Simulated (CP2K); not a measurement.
# C10H14 (tert-butylbenzene): a chain of runs

Aim: a structure relaxation (PM6), then molecular dynamics (PM6) of C10H14 (tert-butylbenzene). 

The results are computed with CP2K 2026.2.

4 further runs of the same task are left out: 2 that didn't finish, 2 set aside as unsound or not needed.

**Measured values to compare with.**

From CRC Handbook of Chemistry and Physics, for the gas at 298.15 K: heat of formation -5.5 kcal/mol.

The runs below are set against these values where they give the same quantity.

### 1 The structure to begin with

C10H14 has 24 atoms, charge 0, and is taken as a singlet. As SMILES, `CC(C)(C)c1ccccc1`. The shape is that of a GFN2-xTB optimisation. This is one conformer, not always the lowest. The run starts from this shape.

Some bond lengths: C1–C2 1.535 Å, C2–C3 1.535 Å, C2–C4 1.531 Å, C2–C5 1.521 Å, C5–C6 1.393 Å, C6–C7 1.382 Å, C7–C8 1.384 Å, C8–C9 1.382 Å, C5–C10 1.389 Å, C9–C10 1.385 Å, C1–H11 1.088 Å, C1–H12 1.086 Å, C1–H13 1.088 Å, C3–H14 1.088 Å, C3–H15 1.086 Å, C3–H16 1.088 Å. Some angles: C1–C2–C3 109.8°, C1–C2–C4 108.1°, C1–C2–C5 109.0°, C3–C2–C4 108.1°, C3–C2–C5 109.0°, C4–C2–C5 112.8°, C2–C5–C6 119.4°, C2–C5–C10 123.0°, C6–C5–C10 117.6°, C5–C6–C7 121.5°.

### 2 A geometry optimisation at PM6 (run 1)

The input, gas.inp:

```
&GLOBAL
   PROJECT gas
   RUN_TYPE GEO_OPT
   PRINT_LEVEL LOW
&END GLOBAL

&MOTION
   &GEO_OPT
      OPTIMIZER BFGS
      MAX_ITER 100
      MAX_FORCE 4.5E-04
      RMS_FORCE 3.0E-04
   &END GEO_OPT
   &PRINT
      &TRAJECTORY
         &EACH
            GEO_OPT 1
         &END EACH
      &END TRAJECTORY
      &FORCES ON
         &EACH
            GEO_OPT 1
         &END EACH
      &END FORCES
      &RESTART OFF
      &END RESTART
      &RESTART_HISTORY OFF
      &END RESTART_HISTORY
   &END PRINT
&END MOTION

&FORCE_EVAL
   METHOD QS
   &DFT
      CHARGE 0
      MULTIPLICITY 1
      &QS
         METHOD PM6
         EPS_DEFAULT 1.0E-10
         &SE
            &COULOMB
               CUTOFF [angstrom] 50
               RC_RANGE [angstrom] 0
            &END COULOMB
            &EXCHANGE
               CUTOFF [angstrom] 50
               RC_RANGE [angstrom] 0
            &END EXCHANGE
         &END SE
      &END QS
      &POISSON
         PERIODIC NONE
         POISSON_SOLVER ANALYTIC
      &END POISSON
      &SCF
         SCF_GUESS ATOMIC
         EPS_SCF 1.0E-06
         MAX_SCF 80
         ADDED_MOS 4
         &DIAGONALIZATION
            ALGORITHM STANDARD
         &END DIAGONALIZATION
         &MIXING
            METHOD DIRECT_P_MIXING
            ALPHA 0.4
         &END MIXING
      &END SCF
      &PRINT
         &MOMENTS
            PERIODIC F
            REFERENCE COM
            MAX_MOMENT 1
         &END MOMENTS
         &MULLIKEN OFF
         &END MULLIKEN
         &HIRSHFELD OFF
         &END HIRSHFELD
      &END PRINT
   &END DFT
   &SUBSYS
      &CELL
         ABC [angstrom] 13.6 14.9 12.2
         PERIODIC NONE
      &END CELL
      &COORD
         C     -0.140220    -1.505390    -1.559440
         C     -0.446490    -1.031090    -0.131660
         C      0.216060    -1.973270     0.883580
         C     -1.961860    -1.096330     0.077170
         C      0.113200     0.370960     0.054590
         C      1.481070     0.587000    -0.096920
         C      2.034930     1.842930     0.062540
         C      1.230220     2.923450     0.379260
         C     -0.129080     2.727430     0.532490
         C     -0.680070     1.466590     0.371910
         H     -0.555890    -2.497670    -1.722590
         H      0.929950    -1.551040    -1.741190
         H     -0.579940    -0.823130    -2.284250
         H      0.029860    -1.624000     1.897220
         H      1.290750    -2.025710     0.733850
         H     -0.190600    -2.977620     0.784060
         H     -2.231700    -0.789730     1.085130
         H     -2.303360    -2.119850    -0.064840
         H     -2.483600    -0.466530    -0.639760
         H      2.133180    -0.237410    -0.344240
         H      3.099960     1.978130    -0.060720
         H      1.659890     3.906490     0.505100
         H     -0.771570     3.560670     0.779470
         H     -1.744670     1.355090     0.499260
      &END COORD
      &TOPOLOGY
         &CENTER_COORDINATES
         &END CENTER_COORDINATES
      &END TOPOLOGY
   &END SUBSYS
&END FORCE_EVAL
```

On the command line:

```
$ OMP_NUM_THREADS=1 cp2k.psmp -i gas.inp > gas.out 2>&1
```

Output:

```text
CP2K| version string:                                       CP2K version 2026.2
[...]
 GLOBAL| Method name                                                        CP2K
[...]
 GLOBAL| Run type                                                        GEO_OPT
[...]
                             - Atoms:                                         24
[...]
                             - Spherical basis functions:                     54
[...]
 Number of electrons:                                                         54
[...]
     1 P_Mix/Diag. 0.40E+00    0.0     0.82802353       -35.2122324158 -3.52E+01
[...]
  *** SCF run converged in    18 steps ***
[...]
 ENERGY| Total FORCE_EVAL ( QS ) energy [hartree]            -52.004525909659122
[...]
 OPT| Step number                                                              0
[...]
 OPT| Total energy [hartree]                                      -52.0045259097
[...]
 OPT| Step number                                                              6
[...]
 OPT| Total energy [hartree]                                      -52.0073571456
[...]
 OPT| Step number                                                              7
[...]
 OPT| Total energy [hartree]                                      -52.0073583807
[...]
 ***                    GEOMETRY OPTIMIZATION COMPLETED                      ***
[...]
     8 DIIS/Diag.  0.34E-06    0.0     0.00000050       -52.0073583807 -6.74E-12
  *** SCF run converged in     8 steps ***
  Core-core repulsion energy [eV]:                           6736.56931139654444
  Core Hamiltonian energy [eV]:                             -2242.24783837623454
  Two-electron integral energy [eV]:                       -11819.02733056378202
  Electronic energy [eV]:                                   -8151.76150365812464
  Total energy [eV]:                                        -1415.19219226157998
  Atomic reference energy [eV]:                              1415.20911318439653
  Heat of formation [kcal/mol]:                                 0.39020578088480
[...]
 SE_DIPOLE| Moment [Debye]          0.25198639       0.64921483       0.08767017
 SE_DIPOLE| Derivative [a.u.]       0.00000000       0.00000000       0.00000000
 ENERGY| Total FORCE_EVAL ( QS ) energy [hartree]            -52.007358380658189
[...]
```

It took 1.4 s on 1 thread of Intel Xeon Platinum 8488C (Sapphire Rapids), shared host; peak memory 0.19 GiB.

Steps, from the record of the run:

```csv
step,energy from the first frame kept (eV),largest force (eV/Å)
1,0.0000,0.2301
2,-0.0053,0.1560
3,-0.0076,0.0742
4,-0.0079,0.0232
5,-0.0079,0.0167
6,-0.0080,0.0193
7,-0.0080,0.0053
8,-0.0080,0.0053
```

After the run. Some bond lengths: C1–C2 1.542 Å, C2–C3 1.542 Å, C2–C4 1.541 Å, C2–C5 1.532 Å, C5–C6 1.408 Å, C6–C7 1.395 Å, C7–C8 1.399 Å, C8–C9 1.396 Å, C5–C10 1.401 Å, C9–C10 1.400 Å, C1–H11 1.094 Å, C1–H12 1.094 Å, C1–H13 1.095 Å, C3–H14 1.095 Å, C3–H15 1.094 Å, C3–H16 1.094 Å. Some angles: C1–C2–C3 110.1°, C1–C2–C4 108.4°, C1–C2–C5 108.7°, C3–C2–C4 108.4°, C3–C2–C5 108.7°, C4–C2–C5 112.6°, C2–C5–C6 119.0°, C2–C5–C10 122.6°, C6–C5–C10 118.4°, C5–C6–C7 120.9°.

### 3 A short trajectory at PM6 (LANGEVIN dynamics) (run 2)

The input, qs.inp:

```
&global
 project qs
 run_type MD
 print_level LOW
 seed 512
&end

&motion
 &md
  ensemble LANGEVIN
  steps 80
  timestep 0.5
  temperature 800
  &langevin
   gamma 0.01
  &end
 &end
 &print
  &trajectory
   &each
    md 1
   &end
  &end
  &forces ON
   &each
    md 1
   &end
  &end
  &restart OFF
  &end
  &restart_history OFF
  &end
 &end
&end

&force_eval
 method Quickstep
 &dft
  charge 0
  multiplicity 1
  &qs
   method PM6
   eps_default 1.0E-10
   &se
    &coulomb
     cutoff [angstrom] 50
     rc_range [angstrom] 0
    &end
    &exchange
     cutoff [angstrom] 50
     rc_range [angstrom] 0
    &end
   &end
  &end
  &poisson
   periodic NONE
   poisson_solver ANALYTIC
  &end
  &scf
   scf_guess ATOMIC
   eps_scf 1.0E-06
   max_scf 80
   added_mos 4
   &diagonalization
    algorithm STANDARD
   &end
   &mixing
    method DIRECT_P_MIXING
    alpha 0.4
   &end
  &end
  &print
   &moments
    periodic F
    reference COM
    max_moment 1
   &end
   &mulliken OFF
   &end
   &hirshfeld OFF
   &end
  &end
 &end
 &subsys
  &cell
   abc [angstrom] 13.6 14.9 12.2
   periodic NONE
  &end
  &coord
   C      6.353411     5.476716     4.724686
   C      6.041625     5.945738     6.160632
   C      6.711875     5.005788     7.183609
   C      4.516676     5.885610     6.371949
   C      6.605521     7.357600     6.348131
   C      7.988957     7.565396     6.193138
   C      8.545193     8.834967     6.354855
   C      7.728571     9.925106     6.674986
   C      6.355035     9.730287     6.830374
   C      5.797403     8.456595     6.668126
   H      5.945434     4.478985     4.535165
   H      7.429977     5.429854     4.533884
   H      5.920487     6.158416     3.984504
   H      6.536540     5.349529     8.208840
   H      7.795253     4.949366     7.039709
   H      6.319614     3.987155     7.103771
   H      4.235599     6.198169     7.382998
   H      4.142208     4.865251     6.235024
   H      3.983655     6.522012     5.657967
   H      8.638095     6.727461     5.943902
   H      9.617066     8.977745     6.231621
   H      8.161077    10.914505     6.801311
   H      5.711313    10.572026     7.079126
   H      4.723123     8.339256     6.796071
  &end
  &topology
   &center_coordinates
   &end
  &end
 &end
&end
```

On the command line:

```
$ OMP_NUM_THREADS=1 cp2k.psmp -i qs.inp -o qs.out
```

Output:

```text
CP2K| version string:                                       CP2K version 2026.2
[...]
 GLOBAL| Method name                                                        CP2K
[...]
 GLOBAL| Run type                                                             MD
[...]
                             - Atoms:                                         24
[...]
                             - Spherical basis functions:                     54
[...]
 Number of electrons:                                                         54
[...]
     1 P_Mix/Diag. 0.40E+00    0.0     0.82911830       -35.3558131097 -3.54E+01
[...]
  *** SCF run converged in    19 steps ***
[...]
 ENERGY| Total FORCE_EVAL ( QS ) energy [hartree]            -52.007358380739163
[...]
 MD| Step number                                                               1
[...]
    11 DIIS/Diag.  0.16E-06    0.0     0.00000089       -51.9384252036 -8.07E-12
  *** SCF run converged in    11 steps ***
  Core-core repulsion energy [eV]:                           6660.52510505923965
  Core Hamiltonian energy [eV]:                             -2235.21198780780651
  Two-electron integral energy [eV]:                       -11677.25908474229800
  Electronic energy [eV]:                                   -8073.84153017895551
  Total energy [eV]:                                        -1413.31642511971631
  Atomic reference energy [eV]:                              1415.20911318439653
  Heat of formation [kcal/mol]:                                43.64642710451847
[...]
 SE_DIPOLE| Moment [Debye]          0.62398397       1.29880334       0.34959949
 SE_DIPOLE| Derivative [a.u.]      -0.00018199       0.00018880      -0.00036006
 ENERGY| Total FORCE_EVAL ( QS ) energy [hartree]            -51.938425203583705
[...]
 MD| Temperature [K]                             563.434317           602.324808
[...]
```

It took 4.5 s on 1 thread of Intel Xeon Platinum 8488C (Sapphire Rapids), shared host; peak memory 0.19 GiB.

Steps, from the record of the run:

```csv
step,potential energy change (eV),largest force (eV/Å),temperature (K)
0,0.0000,0.0053,800
4,0.5596,2.7706,659
8,1.0143,3.5067,546
12,0.9741,3.1629,620
16,1.4123,2.8199,532
20,1.5722,3.3565,489
24,1.0203,3.1554,675
28,1.2189,3.5672,581
32,1.4323,3.2271,567
36,1.1418,2.8178,655
40,1.4322,3.0764,598
44,1.7410,4.6258,536
48,1.4477,4.0921,634
52,1.7016,4.0299,519
56,1.8688,4.0989,490
60,1.4251,3.0520,641
64,1.4920,3.0811,607
68,1.6447,3.1707,578
72,1.2428,2.2287,758
76,1.5763,4.3116,708
80,1.8758,3.9299,563
```

### 4 Outcome

| quantity | value |
| --- | --- |
| run 1, PM6: total energy at the end | -52.00736 Eh |
| run 1, PM6: dipole moment | 0.70 D |
| run 1, PM6: heat of formation | 0.4 kcal/mol |
| run 2, PM6: potential energy of the last frame | -51.93843 Eh |

In words: The optimisation (run 1, PM6) took 7 steps. At PM6: The measured heat of formation at 298 K is -5.5 kcal/mol (CRC Handbook of Chemistry and Physics); the method is off by +5.9 kcal/mol. The run spans only 40 fs, so it is not equilibrated: the temperature averages 604 K over its second half, against 800 K at the start.
